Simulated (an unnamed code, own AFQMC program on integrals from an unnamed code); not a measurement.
# The selenium atom (triplet): AFQMC on the coupled-cluster ladder, 6-31G

Aim: compute the selenium atom (triplet) with auxiliary-field quantum Monte Carlo on the same integrals as coupled cluster, and set the energies side by side.

Program: unnamed code, Gaussian basis, and an in-house AFQMC program on its integrals; all values are calculated. Level of theory: 6-31G, frozen cores. These are calculated values, not measurements.

Plan: Full CI; PBE (unrestricted); r2SCAN (unrestricted); PBE0 (unrestricted); CCSD(T) on UHF; B3LYP (unrestricted); wB97M-V (unrestricted); B2PLYP (unrestricted); Full CI; Full CI (quintet); CCSDT(Q) on UHF; CCSDTQ on UHF; Phaseless AFQMC, CISD trial on UHF; Phaseless AFQMC, single-determinant trial on UHF; Free-projection AFQMC, CISD trial on UHF.

## (1) The atom

A free atom, in its lowest state of this spin that the program finds. No spin-orbit coupling is included. The filled d shell of Se may be among the frozen orbitals whatever the setting's name suggests; the logs give the count.

1 atom, charge 0, spin multiplicity 3.

## (2) Full CI

The input, in.yaml:

```yaml
crystal:
  periodic: [false, false, false]
  atoms:
    - {symbol: Se, position_ang: [0.000000, 0.000000, 0.000000]}
basis:
  gaussian: {orbitals: 6-31G}
magnetization: {spin_polarized: false, initial_magnetization: 2}
correlation: {method: fci, electrons: outside_noble_gas}
```

The run is started by

```sh
$ dft run in.yaml --threads 1 --pin off --events-out ev --progress --plain --max-ram 15360MiB --backend cuda --devices 0, --max-vram 18GiB
```

Log:

```text
Functional definition: HF
  name "HF"
  cite "Fock, Z. Phys. 61, 126 (1930) doi:10.1007/BF01340294"
  parent pbe
  exchange = exact_x
  correlation = 0
245 factors; integrals over basis functions are off by at most 4.7e-8 eV
mean field evaluation 1: about -65292.9988 eV, gradient 3.8e0 eV
mean field evaluation 2: about -65292.9988 eV, gradient 3.8e0 eV
mean field evaluation 4: about -65293.1276 eV, gradient 4.9e-1 eV
mean field evaluation 8: about -65293.1288 eV, gradient 2.2e-5 eV
mean field evaluation 16: about -65293.1287 eV, gradient 4.5e-2 eV
mean field evaluation 32: about -65293.1286 eV, gradient 1.4e-1 eV
mean field -65293.12880024 eV, -2399.4782261366 hartree, gradient 1.8e-6 eV, S^2 2.000000; 3 other end points of the search recorded, 0 dependent functions left out
mean field evaluation 64: about -65293.0608 eV, gradient 3.2e0 eV
14 core orbitals not correlated: weight in the atoms' cores, before any rotation towards them, 1.000 or more for the frozen orbitals, at most 0.000 for the correlated occupied ones
reference -65293.12880024 eV, -2399.4782261366 hartree; 4, 2 occupied and 11, 13 virtual orbitals, 245 factors
state -65293.82669955 eV, -2399.5038734633 hartree
Total energy: -65293.82669955 eV, -2399.5038734633 hartree
```

It took 4.4 s on 1 × NVIDIA H100 80GB HBM3 with 1 thread of AMD EPYC 7R13 (Zen 3), shared host.

From the report: 25,872 determinants, symmetry B3g.

## (3) PBE (unrestricted)

The input, in.yaml:

```yaml
crystal:
  periodic: [false, false, false]
  atoms:
    - {symbol: Se, position_ang: [0.000000, 0.000000, 0.000000]}
basis:
  gaussian: {orbitals: 6-31G}
magnetization: {spin_polarized: true, initial_magnetization: 2}
hamiltonian: {xc: {name: PBE}}
output: {orbitals: {seedname: orbitals}}
```

The run is started by

```sh
$ dft run in.yaml --threads 1 --pin off --events-out ev --progress --plain --max-ram 5120MiB --backend cpu
```

Log:

```text
Functional definition: PBE
  name "PBE"
  cite "Perdew, Burke & Ernzerhof, Phys. Rev. Lett. 77, 3865 (1996) doi:10.1103/PhysRevLett.77.3865"
  parent pbe
  parameter kappa = 0.804
  parameter beta = 0.06672455060314922
  exchange = pbe_x(kappa = kappa, mu = beta*pi^2/3)
  correlation = pbe_c(beta = beta)
299 factors; their error is unknown
mean field evaluation 1: about -65328.1180 eV, gradient 3.6e0 eV
mean field evaluation 2: about -65328.1692 eV, gradient 1.6e0 eV
mean field evaluation 4: about -65328.1925 eV, gradient 7.1e-2 eV
mean field evaluation 8: about -65328.1585 eV, gradient 2.8e-4 eV
mean field evaluation 16: about -65328.1585 eV, gradient 1.3e-5 eV
mean field -65328.15848092 eV, -2400.7655431577 hartree, gradient 1.7e-5 eV, S^2 2.000351; 1 other end points of the search recorded, 0 dependent functions left out
reference -65328.15850304 eV, -2400.7655439704 hartree; 18, 16 occupied and 11, 13 virtual orbitals, 299 factors
Total energy: -65328.15850304 eV, -2400.7655439704 hartree
```

It took 0.42 s on 1 thread of AMD EPYC 7R13 (Zen 3), shared host.

From the report: ⟨S²⟩ of the determinant 2.000 (pure triplet: 2.00).

## (4) r2SCAN (unrestricted)

Changes to in.yaml since step 3:

```diff
@@ -7,3 +7,2 @@
 magnetization: {spin_polarized: true, initial_magnetization: 2}
-hamiltonian: {xc: {name: PBE}}
-output: {orbitals: {seedname: orbitals}}
+hamiltonian: {xc: {name: r2SCAN}}
```

Same command.

Log:

```text
Functional definition: r2SCAN
  name "r2SCAN"
  cite "Furness, Kaplan, Ning, Perdew & Sun, J. Phys. Chem. Lett. 11, 8208 (2020) doi:10.1021/acs.jpclett.0c02405"
  cite "Furness, Kaplan, Ning, Perdew & Sun, J. Phys. Chem. Lett. 11, 9248 (2020) doi:10.1021/acs.jpclett.0c03077"
  parent r2scan
  parameter k0 = 0.174
  parameter k1 = 0.065
  parameter a1 = 4.9479
  exchange = r2scan_x(k0 = k0, k1 = k1, a1 = a1)
  correlation = r2scan_c
299 factors; their error is unknown
mean field evaluation 1: about -65337.3937 eV, gradient 2.7e0 eV
mean field evaluation 2: about -65337.4330 eV, gradient 1.2e0 eV
mean field evaluation 4: about -65337.4416 eV, gradient 5.2e-2 eV
mean field evaluation 8: about -65337.4056 eV, gradient 1.5e-3 eV
mean field evaluation 16: about -65337.4056 eV, gradient 2.7e-5 eV
mean field -65337.40556885 eV, -2401.1053673712 hartree, gradient 4.9e-5 eV, S^2 2.000611; 1 other end points of the search recorded, 0 dependent functions left out
reference -65337.40557608 eV, -2401.1053676367 hartree; 18, 16 occupied and 11, 13 virtual orbitals, 299 factors
Total energy: -65337.40557608 eV, -2401.1053676367 hartree
```

Run time: 1 s. Hardware: 1 thread of AMD EPYC 7R13 (Zen 3), shared host.

From the report: ⟨S²⟩ of the determinant 2.001 (pure triplet: 2.00).

## (5) PBE0 (unrestricted)

Changes to in.yaml since step 4:

```diff
@@ -7,2 +7,3 @@
 magnetization: {spin_polarized: true, initial_magnetization: 2}
-hamiltonian: {xc: {name: r2SCAN}}
+hamiltonian: {xc: {name: PBE0}}
+output: {orbitals: {seedname: orbitals}}
```

Launched as before.

Log:

```text
Functional definition: PBE0
  name "PBE0"
  cite "Adamo & Barone, J. Chem. Phys. 110, 6158 (1999) doi:10.1063/1.478522"
  cite "Perdew, Burke & Ernzerhof, Phys. Rev. Lett. 77, 3865 (1996) doi:10.1103/PhysRevLett.77.3865"
  parent pbe
  parameter a = 0.25
  parameter kappa = 0.804
  parameter beta = 0.06672455060314922
  exchange = (1 - a)*pbe_x(kappa = kappa, mu = beta*pi^2/3) + a*exact_x
  correlation = pbe_c(beta = beta)
195 factors; integrals over basis functions are off by at most 1.8e-4 eV
mean field evaluation 1: about -65330.4424 eV, gradient 2.3e0 eV
mean field evaluation 2: about -65330.4691 eV, gradient 6.1e-1 eV
mean field evaluation 4: about -65330.4711 eV, gradient 4.7e-2 eV
mean field evaluation 8: about -65330.4710 eV, gradient 4.2e-4 eV
mean field -65330.47098967 eV, -2400.8505262866 hartree, gradient 2.8e-5 eV, S^2 2.000437; 0 other end points of the search recorded, 0 dependent functions left out
reference -65330.47100623 eV, -2400.8505268951 hartree; 18, 16 occupied and 11, 13 virtual orbitals, 195 factors
Total energy: -65330.47100623 eV, -2400.8505268951 hartree
```

Run time: 0.33 s. Hardware: 1 thread of AMD EPYC 7R13 (Zen 3), shared host.

From the report: ⟨S²⟩ of the determinant 2.000 (pure triplet: 2.00).

## (6) CCSD(T) on UHF

Changes to in.yaml since step 5:

```diff
@@ -7,3 +7,2 @@
 magnetization: {spin_polarized: true, initial_magnetization: 2}
-hamiltonian: {xc: {name: PBE0}}
-output: {orbitals: {seedname: orbitals}}
+correlation: {method: ccsd_t, electrons: outside_noble_gas, hamiltonian_folder: ham}
```

The run is started by

```sh
$ dft run in.yaml --threads 1 --pin off --events-out ev --progress --plain --max-ram 15360MiB --backend cuda --devices 0, --max-vram 18GiB
```

Log (excerpt; [...] marks lines left out):

```text
Functional definition: HF
  name "HF"
  cite "Fock, Z. Phys. 61, 126 (1930) doi:10.1007/BF01340294"
  parent pbe
[...]
195 factors; integrals over basis functions are off by at most 1.8e-4 eV
[...]
mean field -65293.14541612 eV, -2399.4788367587 hartree, gradient 2.7e-6 eV, S^2 2.001263; 5 other end points of the search recorded, 0 dependent functions left out
14 core orbitals not correlated: weight in the atoms' cores, before any rotation towards them, 1.000 or more for the frozen orbitals, at most 0.000 for the correlated occupied ones
reference -65293.14541612 eV, -2399.4788367587 hartree; 4, 2 occupied and 11, 13 virtual orbitals, 195 factors
second order -0.54214492 eV of doubles, -0.00000000 eV of singles
cycle   1  -0.64024781 eV  change   -9.8e-2 eV  update   2.2e-2
[...]
cycle   7  -0.67466232 eV  change    2.1e-6 eV  update   2.0e-6
perturbative correction -0.00635372 eV, -0.0002334950 hartree
Total energy: -65293.82643216 eV, -2399.5038636368 hartree
```

Wall time 2.2 s (1 × NVIDIA H100 80GB HBM3 with 1 thread of AMD EPYC 7R13 (Zen 3), shared host).

From the report: ⟨S²⟩ of the determinant 2.001 (pure triplet: 2.00); correlation -0.6810 eV; T1 0.004; largest double amplitude 0.05.

This run also writes the integrals to the folder ham.

## (7) B3LYP (unrestricted)

The input, in.yaml:

```yaml
crystal:
  periodic: [false, false, false]
  atoms:
    - {symbol: Se, position_ang: [0.000000, 0.000000, 0.000000]}
basis:
  gaussian: {orbitals: 6-31G}
magnetization: {spin_polarized: true, initial_magnetization: 2}
hamiltonian: {xc: {name: B3LYP}}
```

The run is started by

```sh
$ dft run in.yaml --threads 1 --pin off --events-out ev --progress --plain --max-ram 5120MiB --backend cpu
```

Log (excerpt; [...] marks lines left out):

```text
Functional definition: B3LYP
  name "B3LYP"
  cite "Stephens, Devlin, Chabalowski & Frisch, J. Phys. Chem. 98, 11623 (1994) doi:10.1021/j100096a001"
  cite "Becke, Phys. Rev. A 38, 3098 (1988) doi:10.1103/PhysRevA.38.3098"
  cite "Lee, Yang & Parr, Phys. Rev. B 37, 785 (1988) doi:10.1103/PhysRevB.37.785"
  cite "Vosko, Wilk & Nusair, Can. J. Phys. 58, 1200 (1980) doi:10.1139/p80-159"
[...]
195 factors; integrals over basis functions are off by at most 1.8e-4 eV
[...]
mean field -65339.13123448 eV, -2401.1687844134 hartree, gradient 1.6e-5 eV, S^2 2.000567; 2 other end points of the search recorded, 0 dependent functions left out
reference -65339.13138206 eV, -2401.1687898368 hartree; 18, 16 occupied and 11, 13 virtual orbitals, 195 factors
Total energy: -65339.13138206 eV, -2401.1687898368 hartree
```

Wall time 0.69 s (1 thread of AMD EPYC 7R13 (Zen 3), shared host).

From the report: ⟨S²⟩ of the determinant 2.001 (pure triplet: 2.00).

## (8) wB97M-V (unrestricted)

Changes to in.yaml since step 7:

```diff
@@ -7,2 +7,3 @@
 magnetization: {spin_polarized: true, initial_magnetization: 2}
-hamiltonian: {xc: {name: B3LYP}}
+hamiltonian: {xc: {name: wB97M-V}}
+output: {orbitals: {seedname: orbitals}}
```

The command is unchanged.

Log (excerpt; [...] marks lines left out):

```text
Functional definition: wB97M-V
  name "wB97M-V"
  cite "Mardirossian & Head-Gordon, J. Chem. Phys. 144, 214110 (2016) doi:10.1063/1.4952647"
  cite "Becke, J. Chem. Phys. 107, 8554 (1997) doi:10.1063/1.475007"
  cite "Vydrov & Van Voorhis, J. Chem. Phys. 133, 244103 (2010) doi:10.1063/1.3521275"
  # Of w^i u^j: cxij and so on, Table III.
[...]
  gx(w, u) = 1 - cx + cx01*u + cx10*w
  gss(w, u) = css00 + css04*u^4 + css10*w + css20*w^2 + css43*w^4*u^3
  gos(w, u) = cos00 + cos10*w + (cos20 + cos21*u)*w^2 + (cos60 + cos61*u)*w^6
[...]
      + integral(e_c_pw_mod_opposite_spin*gos(b97_w_opposite, b97_u_opposite)) + vv10(b, c)
195 factors; integrals over basis functions are off by at most 1.8e-4 eV
51 factors; integrals over basis functions are off by at most 7.1e-5 eV
[...]
mean field -65334.65656478 eV, -2401.0043433349 hartree, gradient 2.2e-5 eV, S^2 2.000834; 0 other end points of the search recorded, 0 dependent functions left out
reference -65334.65658767 eV, -2401.0043441762 hartree; 18, 16 occupied and 11, 13 virtual orbitals, 195 factors
Total energy: -65334.65658767 eV, -2401.0043441762 hartree
```

Run time: 1.2 s. Hardware: 1 thread of AMD EPYC 7R13 (Zen 3), shared host.

From the report: ⟨S²⟩ of the determinant 2.001 (pure triplet: 2.00).

## (9) B2PLYP (unrestricted)

The input, in.yaml:

```yaml
crystal:
  periodic: [false, false, false]
  atoms:
    - {symbol: Se, position_ang: [0.000000, 0.000000, 0.000000]}
basis:
  gaussian: {orbitals: 6-31G}
magnetization: {spin_polarized: true, initial_magnetization: 2}
hamiltonian: {xc: {name: B2PLYP}}
correlation: {electrons: outside_noble_gas}
```

Launched as before.

Log (excerpt; [...] marks lines left out):

```text
Functional definition: B2PLYP
  name "B2PLYP"
  cite "Grimme, J. Chem. Phys. 124, 034108 (2006) doi:10.1063/1.2148954"
  cite "Becke, Phys. Rev. A 38, 3098 (1988) doi:10.1103/PhysRevA.38.3098"
  cite "Lee, Yang & Parr, Phys. Rev. B 37, 785 (1988) doi:10.1103/PhysRevB.37.785"
[...]
195 factors; integrals over basis functions are off by at most 1.8e-4 eV
[...]
mean field -65326.17746527 eV, -2400.6927421752 hartree, gradient 4.5e-7 eV, S^2 2.000801; 0 other end points of the search recorded, 0 dependent functions left out
14 core orbitals not correlated: weight in the atoms' cores, before any rotation towards them, 1.000 or more for the frozen orbitals, at most 0.000 for the correlated occupied ones
reference -65326.17755883 eV, -2400.6927456137 hartree; 4, 2 occupied and 11, 13 virtual orbitals, 195 factors
second order -0.64568087 eV of doubles, -0.00000000 eV of singles
Total energy: -65326.35189267 eV, -2400.6991522639 hartree
```

It took 0.45 s on 1 thread of AMD EPYC 7R13 (Zen 3), shared host.

From the report: ⟨S²⟩ of the determinant 2.001 (pure triplet: 2.00).

## (10) Full CI

The input, in.yaml:

```yaml
hamiltonian:
  integrals:
    folder: ../ham
correlation: {method: fci}
```

The run is started by

```sh
$ dft run in.yaml --threads 1 --pin off --events-out ev --progress --plain --max-ram 15360MiB --backend cuda --devices 0, --max-vram 18GiB
```

Log:

```text
Functional definition: HF
  name "HF"
  cite "Fock, Z. Phys. 61, 126 (1930) doi:10.1007/BF01340294"
  parent pbe
  exchange = exact_x
  correlation = 0
reference -65293.14541612 eV, -2399.4788367587 hartree; 4, 2 occupied and 11, 13 virtual orbitals, 195 factors
state -65293.82772992 eV, -2399.5039113287 hartree
Total energy: -65293.82772992 eV, -2399.5039113287 hartree
```

Wall time 4.7 s (1 × NVIDIA H100 80GB HBM3 with 1 thread of AMD EPYC 7R13 (Zen 3), shared host).

From the report: 18,007 determinants.

## (11) Full CI (quintet)

The input, in.yaml:

```yaml
crystal:
  periodic: [false, false, false]
  atoms:
    - {symbol: Se, position_ang: [0.000000, 0.000000, 0.000000]}
basis:
  gaussian: {orbitals: 6-31G}
magnetization: {spin_polarized: false, initial_magnetization: 4}
correlation: {method: fci, electrons: outside_noble_gas}
```

Same command.

Log:

```text
Functional definition: HF
  name "HF"
  cite "Fock, Z. Phys. 61, 126 (1930) doi:10.1007/BF01340294"
  parent pbe
  exchange = exact_x
  correlation = 0
245 factors; integrals over basis functions are off by at most 4.7e-8 eV
mean field evaluation 1: about -65283.4157 eV, gradient 8.2e0 eV
mean field evaluation 2: about -65283.8693 eV, gradient 7.4e0 eV
mean field evaluation 4: about -65284.3032 eV, gradient 5.0e-1 eV
mean field evaluation 8: about -65284.3071 eV, gradient 8.3e-5 eV
mean field -65284.30705335 eV, -2399.1540329179 hartree, gradient 7.6e-6 eV, S^2 6.000000; 0 other end points of the search recorded, 0 dependent functions left out
mean field evaluation 16: about -65284.3106 eV, gradient 5.4e-1 eV
14 core orbitals not correlated: weight in the atoms' cores, before any rotation towards them, 1.000 or more for the frozen orbitals, at most 0.000 for the correlated occupied ones
reference -65284.30705335 eV, -2399.1540329179 hartree; 5, 1 occupied and 10, 14 virtual orbitals, 245 factors
state -65285.21087388 eV, -2399.1872477098 hartree
Total energy: -65285.21087388 eV, -2399.1872477098 hartree
```

It took 2.2 s on 1 × NVIDIA H100 80GB HBM3 with 1 thread of AMD EPYC 7R13 (Zen 3), shared host.

From the report: 5,862 determinants, symmetry Au.

## (12) CCSDT(Q) on UHF

The input, in.yaml:

```yaml
crystal:
  periodic: [false, false, false]
  atoms:
    - {symbol: Se, position_ang: [0.000000, 0.000000, 0.000000]}
basis:
  gaussian: {orbitals: 6-31G}
magnetization: {spin_polarized: true, initial_magnetization: 2}
correlation: {method: ccsdt_q, electrons: outside_noble_gas}
```

Launched as before.

Log (excerpt; [...] marks lines left out):

```text
Functional definition: HF
  name "HF"
  cite "Fock, Z. Phys. 61, 126 (1930) doi:10.1007/BF01340294"
  parent pbe
[...]
245 factors; integrals over basis functions are off by at most 4.7e-8 eV
[...]
mean field -65293.14542046 eV, -2399.4788369186 hartree, gradient 1.0e-6 eV, S^2 2.001264; 4 other end points of the search recorded, 0 dependent functions left out
14 core orbitals not correlated: weight in the atoms' cores, before any rotation towards them, 1.000 or more for the frozen orbitals, at most 0.000 for the correlated occupied ones
reference -65293.14542046 eV, -2399.4788369186 hartree; 4, 2 occupied and 11, 13 virtual orbitals, 245 factors
second order -0.54218882 eV of doubles, -0.00000000 eV of singles
cycle   1  -0.64028788 eV  change   -9.8e-2 eV  update   2.3e-2
[...]
cycle   9  -0.68265221 eV  change    2.0e-7 eV  update   1.3e-7
perturbative correction 0.00021462 eV, 0.0000078871 hartree
Total energy: -65293.82785806 eV, -2399.5039160376 hartree
```

It took 2.6 s on 1 × NVIDIA H100 80GB HBM3 with 1 thread of AMD EPYC 7R13 (Zen 3), shared host.

From the report: ⟨S²⟩ of the determinant 2.001 (pure triplet: 2.00); correlation -0.6824 eV; T1 0.004; largest double amplitude 0.05.

## (13) CCSDTQ on UHF

Changes to in.yaml since step 12:

```diff
@@ -7,2 +7,2 @@
 magnetization: {spin_polarized: true, initial_magnetization: 2}
-correlation: {method: ccsdt_q, electrons: outside_noble_gas}
+correlation: {method: ccsdtq, electrons: outside_noble_gas}
```

Launched as before.

Log (excerpt; [...] marks lines left out):

```text
Functional definition: HF
  name "HF"
  cite "Fock, Z. Phys. 61, 126 (1930) doi:10.1007/BF01340294"
  parent pbe
[...]
245 factors; integrals over basis functions are off by at most 4.7e-8 eV
[...]
mean field -65293.14542046 eV, -2399.4788369186 hartree, gradient 1.0e-6 eV, S^2 2.001264; 4 other end points of the search recorded, 0 dependent functions left out
14 core orbitals not correlated: weight in the atoms' cores, before any rotation towards them, 1.000 or more for the frozen orbitals, at most 0.000 for the correlated occupied ones
reference -65293.14542046 eV, -2399.4788369186 hartree; 4, 2 occupied and 11, 13 virtual orbitals, 245 factors
second order -0.54218882 eV of doubles, -0.00000000 eV of singles
cycle   1  -0.64028802 eV  change   -9.8e-2 eV  update   2.3e-2
[...]
cycle   9  -0.68235389 eV  change    8.1e-8 eV  update   2.1e-7
Total energy: -65293.82777435 eV, -2399.5039129614 hartree
```

Wall time 4.3 s (1 × NVIDIA H100 80GB HBM3 with 1 thread of AMD EPYC 7R13 (Zen 3), shared host).

From the report: ⟨S²⟩ of the determinant 2.001 (pure triplet: 2.00); correlation -0.6824 eV; T1 0.004; largest double amplitude 0.05.

(Part 1 of 2 ends here.)
